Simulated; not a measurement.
# ZrO2(110) (Fm-3m bulk, slab 7 Å thick) with one adsorbed Cu per surface cell: simulated STM

The task: relax ZrO2(110) (Fm-3m bulk, slab 7 Å thick) with one adsorbed Cu per surface cell and compute the vacuum tail of its states by energy, as an STM tip samples it, and see how charge moves on adsorption.

The COD entry's cell or inner coordinates are ideal or old and differ from later refinements, so a difference from it is no clean test against experiment.

Computed with an electronic-structure code (DFT PBE+D3(BJ), scalar-relativistic, plane waves, PAW, unless a step's input says otherwise).

## 1. The system as given

It takes space group Pm (No. 6, monoclinic). The conventional cell has a = 5.070 Å, b = 3.585 Å, c = 26.330 Å, α = 90.00°, β = 90.00°, γ = 90.00°. Zr (site symmetry m) is surrounded by 6 O at 2.20 Å. O (site symmetry m) is surrounded by 3 Zr at 2.20 Å. Around Zr (site symmetry m) lie 8 O at 2.20 Å. Around O (site symmetry m) lie 4 Zr at 2.20 Å. Only part of the 16 independent sites is listed.

Structure file:

```
CELL_PARAMETERS angstrom
3.58503 0.00000 0.00000
0.00000 5.07000 0.00000
0.00000 0.00000 26.33006
ATOMIC_POSITIONS crystal
Zr 0.50000 0.50000 0.32282
O 0.00000 0.75000 0.32282
O 0.00000 0.25000 0.32282
Zr 0.00000 0.00000 0.39090
O 0.50000 0.25000 0.39090
O 0.50000 0.75000 0.39090
Zr 0.50000 0.50000 0.45898
O 0.00000 0.75000 0.45898
O 0.00000 0.25000 0.45898
Zr 0.00000 0.00000 0.52706
O 0.50000 0.25000 0.52706
O 0.50000 0.75000 0.52706
Zr 0.50000 0.50000 0.59514
O 0.00000 0.75000 0.59514
O 0.00000 0.25000 0.59514
Cu 0.00000 0.75000 0.67718
```

Slab cut from the bulk at the bulk's listed lattice constants, lower half held.

## 2. Relaxing the atoms

input.yaml reads:

```yaml
crystal:
  lattice:
    - [3.58503138, 0.0, 0.0]
    - [0.0, 5.07, 0.0]
    - [0.0, 0.0, 26.3300628805]
  atoms:
    - { symbol: Zr, position: [0.5, 0.5, 0.3228249032] }
    - { symbol: O, position: [0.0, 0.75, 0.3228249032] }
    - { symbol: O, position: [0.0, 0.25, 0.3228249032] }
    - { symbol: Zr, position: [0.0, 0.0, 0.3909035754] }
    - { symbol: O, position: [0.5, 0.25, 0.3909035754] }
    - { symbol: O, position: [0.5, 0.75, 0.3909035754] }
    - { symbol: Zr, position: [0.5, 0.5, 0.4589822476] }
    - { symbol: O, position: [0.0, 0.75, 0.4589822476] }
    - { symbol: O, position: [0.0, 0.25, 0.4589822476] }
    - { symbol: Zr, position: [0.0, 0.0, 0.5270609198] }
    - { symbol: O, position: [0.5, 0.25, 0.5270609198] }
    - { symbol: O, position: [0.5, 0.75, 0.5270609198] }
    - { symbol: Zr, position: [0.5, 0.5, 0.595139592] }
    - { symbol: O, position: [0.0, 0.75, 0.595139592] }
    - { symbol: O, position: [0.0, 0.25, 0.595139592] }
    - { symbol: Cu, position: [0.0, 0.75, 0.6771750968], spin: 1.0 }
basis:
  ecutwfc: 420.0
  fft_grid_basis: typed
kpoints:
  mp_grid: { grid: [7, 5, 1] }
hamiltonian:
  xc: pbe
  dispersion: d3bj
  pseudopotentials: { kind: paw }
scf:
  occupations: { method: gaussian, width: 0.05 }
output:
  forces: true
  eigenvalues: true
  populations: true
efield:
  axis: 3
  dipole_correction: true
  ramp_width: 0.04
magnetization:
  spin_polarized: true
relax:
  adjacent_minimum: "off"
  f_tol: 0.04
  max_steps: 40
  constraints: [{ sites: [0, 1, 2, 3, 4, 5] }]
```

The run is started by

```console
$ dft run input.yaml --threads 4 --pin off --max-ram 8847MiB --backend cpu --events-out ev --progress --plain --runs-dir out
```

The log of the run:

```text
Warning: RAYON_NUM_THREADS=4 ignored (pool sized by the plan → 4); use --threads N
Engine: dft, aarch64-unknown-linux-gnu
Pseudopotentials: kind: paw
Pseudopotential: Zr, paw, valence charge 12, recommended cutoff 420 eV (normal), Zr.paw
Pseudopotential: O, paw, valence charge 6, recommended cutoff 420 eV (normal), O.paw
Pseudopotential: Cu, paw, valence charge 19, recommended cutoff 420 eV (normal), Cu.paw
Functional definition: PBE
  parameter kappa = 0.804
  parameter beta = 0.06672455060314922
  exchange = pbe_x(kappa = kappa, mu = beta*pi^2/3)
  correlation = pbe_c(beta = beta)
Crystal: 16 atoms, lattice volume = 478.578 Å³
Basis set: ecut = 420 eV, 9305 PW (Γ), exchange–correlation on 48×72×360 points (8 copies of the dense FFT grid, shifted against one another)
Bands: 86, of which v1, the nominal top of the filled ones, is band 70 counted from 1 (69 counted from 0)
Symmetry: 2 space group operations
k-points: 12 of 35 (time reversal used)
Non-local potential: Zr, projectors of the file, l = 0: 3, l = 1: 2, l = 2: 2, l = 3: 2
Non-local potential: O, projectors of the file, l = 0: 2, l = 1: 2, l = 2: 1
Non-local potential: Cu, projectors of the file, l = 0: 3, l = 1: 2, l = 2: 3, l = 3: 1
PAW form: soft (Blöchl's): semilocal exchange-correlation on the pseudo side does not see the compensation charge
PAW one-centre angular grid: Zr, 590 points (default); XC on 64 Gauss nodes
PAW one-centre angular grid: O, 110 points (default); XC on 64 Gauss nodes
PAW one-centre angular grid: Cu, 590 points (default); XC on 64 Gauss nodes
Initial density: superposition of atomic densities (neutral atoms: chi_scale 0, normalization atom)
Starting moments: Σ|m| = 1 μB on 1 of 16 sites
Initial wavefunctions: pseudopotential atomic-orbital guess
Functional: x = pbe(κ = 0.804, μ = 0.2195149727645171), c = pbe(β = 0.06672455060314922)
SCF iter   1: F=—  HF=-33267.654124 eV  |F-HF|=—  |Δ(HF+E_count)|=         —  Δρ=1.37e-1 (↑7.21e-2 ↓1.37e-1)  dr2=3.32e2  dr2_m=8.07e0  M=2.685 μB ∫|m|=3.259 μB  β_m=1.00  ethr=3.10e-3  p=-0.000 e·Å  D=-6.88e-7 V/Å  ΔV_dip=0.00 eV  dr2_dipole=4.49e1  V_vac-E_F(+/−)=5.06/5.06 eV  ⟨swp⟩=9.0  Hψ=9666  notcnv=0  defer=6
efield: sawtooth ramp at fractional position 0.9800 (placed from the atoms, in the widest stretch of the axis that holds none; the zero of the levels goes with the place), width 0.0400; the density the first Hamiltonian is built on has a dipole p = -0.000 e·Å; the dipole correction subtracts the counter field D = -6.88e-7 V/Å, which shifts the + side's vacuum level by +0.00 eV against the − side's; the planar-averaged density in the ramp window peaks in size at 3.3e-6 e/Å³
preconditioner: auto → LDOS  [metal: Δε(μ)=0.012 eV  Ē_g=9.073 eV  σ=0.050 eV  W_gap=0.14  n_scr=90 (ndim 8)  ℏωp=14.3 eV  f_vac=0.542  D(μ)=13.59/eV (n_scr^D=102)]
spin=Collinear: LDOS preconditioning applied to the charge; magnetization (m = ρ↑ − ρ↓) channel mixes plain (no charge-response kernel on spin).
SCF iter   2: F=—  HF=-33249.599130 eV  |F-HF|=—  |Δ(HF+E_count)|=    1.81e1  Δρ=8.73e-2 (↑7.56e-2 ↓8.73e-2)  dr2=2.91e2  dr2_m=2.43e-1  M=3.065 μB ∫|m|=3.603 μB  β_m=1.00  ethr=3.10e-3  p=-0.193 e·Å  D=-7.28e-2 V/Å  ΔV_dip=1.92 eV  dr2_dipole=9.26e1  V_vac-E_F(+/−)=4.74/2.83 eV  ⟨swp⟩=3.2  Hψ=4501  notcnv=1  defer=157  κ⁻¹=1.0e0(r=1)
SCF iter   3: F=—  HF=-33247.499567 eV  |F-HF|=—  |Δ(HF+E_count)|=    2.10e0  Δρ=7.40e-2 (↑7.40e-2 ↓4.68e-2)  dr2=5.65e1  dr2_m=9.19e0  M=1.080 μB ∫|m|=1.590 μB  β_m=0.30  ethr=3.10e-3  p=-0.058 e·Å  D=-2.19e-2 V/Å  ΔV_dip=0.58 eV  dr2_dipole=3.97e0  V_vac-E_F(+/−)=4.47/3.90 eV  ⟨swp⟩=2.5  Hψ=3685  notcnv=0  defer=167  κ⁻¹=1.8e-1(r=2)
SCF iter   4: F=—  HF=-33241.033092 eV  |F-HF|=—  |Δ(HF+E_count)|=    6.47e0  Δρ=5.81e-2 (↑5.81e-2 ↓2.29e-2)  dr2=2.86e1  dr2_m=4.74e0  M=1.052 μB ∫|m|=1.536 μB  β_m=0.30  ethr=3.10e-3  p=-0.130 e·Å  D=-4.92e-2 V/Å  ΔV_dip=1.30 eV  dr2_dipole=7.00e0  V_vac-E_F(+/−)=4.12/2.82 eV  ⟨swp⟩=3.5  Hψ=3828  notcnv=0  defer=163  κ⁻¹=2.0e-2(r=3)
[... 47 lines left out ...]
Free energy (F): -33241.833214 eV
Harris-Foulkes:  -33241.833214 eV  (|F-HF|=7.86e-9)
Internal energy: -33241.830186 eV  (E = F + TS)
E sigma→0 (E₀):  -33241.831700 eV
Entropy (-TS):   -0.003028 eV (-0.189 meV/atom)
Fermi energy:    3.271507 eV
Dipole field:    D = -0.099866 V/Å  (p = -0.264124 e·Å, saw-weighted, corrected)
Work function:   Φ+ = 4.6234 eV   Φ− = 1.9939 eV
Levels:          The Fermi level and band energies are counted from a zero that moves with the ramp; work functions are not
--- Per-component energies (eV) ---
  E_band       = -2234.593244
  E_kinetic    = 3727.191283
  E_local      = -161826.228882  (includes V_loc(G=0)·N_el)
  E_nonlocal   = 1261.359751
  E_hartree    = 78923.979580
  E_xc         = -1641.080946
  E_vxc        = -2018.342296  (∫ρ·V_xc dr)
  E_paw        = -18018.267340  (= ΣΔE_a)
  E_vpaw       = -1222.606879  (= ΣTr[D̂ρ^β])
  E_aug_tail   = 0.025109  (compensation charges beyond the density's cutoff)
  E_efield     = 0.013188  (sawtooth field / dipole correction)
  E_vefield    = -3.950816  (∫n·V_field dr)
  E_ewald      = 64334.489957
  E_disp       = -3.311885  (pairwise vdW)
  E_smearing   = -0.003028  (= −TS)
  E_closure    = 0.000000  (closes the sum)
  Σ components = -33241.833214   (vs F -33241.833214, Δ=0.00e0)
--- Forces (eV/Å), atoms counted from 1 ---
  atom   1  Zr     0.00000000    -0.21409840     3.87660621
  atom   2  O      0.00000000    -0.80750555    -0.94675623
  atom   3  O      0.00000000     1.10354996    -1.25840499
  atom   4  Zr     0.00000000     0.49574933    -0.99850639
  atom   5  O      0.00000000     0.17106588    -0.40694621
  atom   6  O      0.00000000    -0.75429871    -0.26379892
  atom   7  Zr     0.00000000     0.00888214     0.01375553
  atom   8  O      0.00000000    -0.00508505    -0.01226940
  atom   9  O      0.00000000     0.00544462    -0.00275149
  atom  10  Zr     0.00000000    -0.00844901    -0.00986537
  atom  11  O      0.00000000    -0.00625734    -0.00604003
  atom  12  O      0.00000000     0.00192625     0.00913598
  atom  13  Zr     0.00000000     0.00470982     0.00102607
  atom  14  O      0.00000000     0.01082381     0.01099393
  atom  15  O      0.00000000    -0.00764421     0.00111551
  atom  16  Cu     0.00000000     0.00109918    -0.00723578
  max |Σ_I F_I| component: 8.73e-5 eV/Å
--- Band table (eV; the first three rows and the last of 24) ---
[... 4 lines left out ...]
--- Relaxed structure (12 steps of the walk, 12 accepted, 0 SCFs on fresh bases) ---
  F+E_penalty+E_count = -33241.83321436 eV   max|allowed force component| = 1.376e-2 eV/Å
  atoms:
    - { symbol: Zr, position: [0.5, 0.5, 0.32282490319999996] }
    - { symbol: O, position: [0.0, 0.75, 0.32282490319999996] }
    - { symbol: O, position: [0.0, 0.25, 0.32282490319999996] }
    - { symbol: Zr, position: [0.0, 0.0, 0.3909035754] }
    - { symbol: O, position: [0.5, 0.25, 0.3909035754] }
    - { symbol: O, position: [0.5, 0.75, 0.3909035754] }
    - { symbol: Zr, position: [0.5, 0.5056064441985546, 0.4580260195226629] }
    - { symbol: O, position: [0.0, 0.7923782095936204, 0.4610685934640021] }
    - { symbol: O, position: [0.0, 0.29201080798785756, 0.45957049369113906] }
    - { symbol: Zr, position: [0.0, -0.013854524025918176, 0.5345778562865053] }
    - { symbol: O, position: [0.5, 0.20975192735320453, 0.5288334661830111] }
    - { symbol: O, position: [0.5, 0.7104079537450634, 0.5295349524986153] }
    - { symbol: Zr, position: [0.5, 0.474096967531017, 0.5915702775258189] }
    - { symbol: O, position: [0.0, 0.7472397638108588, 0.5989879242487798] }
    - { symbol: O, position: [0.0, 0.2579486819245655, 0.5983023072472979] }
    - { symbol: Cu, position: [0.0, 0.7339548550915987, 0.6731630074238564] }
--- Löwdin populations: 16 sites ---
  site symbol       q [e]    m [muB]
     0     Zr     10.4814     0.0000
     1      O      6.7236     0.0000
     2      O      6.7283    -0.0000
     3     Zr     10.5193    -0.0000
     4      O      6.6559    -0.0000
     5      O      6.6455    -0.0000
     6     Zr     10.5416    -0.0000
     7      O      6.7101    -0.0000
     8      O      6.6837    -0.0000
     9     Zr     10.5531    -0.0000
    10      O      6.6507    -0.0000
    11      O      6.6516    -0.0000
    12     Zr     10.6370    -0.0000
    13      O      6.7558    -0.0000
    14      O      6.6721     0.0000
    15     Cu     18.7700    -0.0001
  spilling = 0.004463 (of n_electrons = 139.000000)
```

Run time: 10 min. Hardware: 4 threads of Arm Neoverse V1, shared host; peak memory 1.7 GiB.

Step by step:

```
step  energy from step 1 (eV/cell)  largest force component (eV/Å)
   1                        0.0000                          2.5004
   2                       -0.2556                          0.9414
   3                       -0.4046                          0.4476
   4                       -0.4387                          0.1474
   5                       -0.4479                          0.1416
   6                       -0.4676                          0.1942
   7                       -0.4777                          0.1422
   8                       -0.4881                          0.0798
   9                       -0.4886                          0.1565
  10                       -0.4889                          0.0474
  11                       -0.4896                          0.0564
  12                       -0.4899                          0.0138
```

Step 1 is the start.

A dipole layer in the vacuum cancels the field that periodic copies would set up if the slab's two faces differ.

Atoms 1, 2, 3, 4, 5, 6, counted from 1, stay fixed.

From the log: work function 4.62 eV (top face), 1.99 eV (bottom face); dipole along +c -0.264 e·Å per cell.

(Part 1 of 3 ends here.)
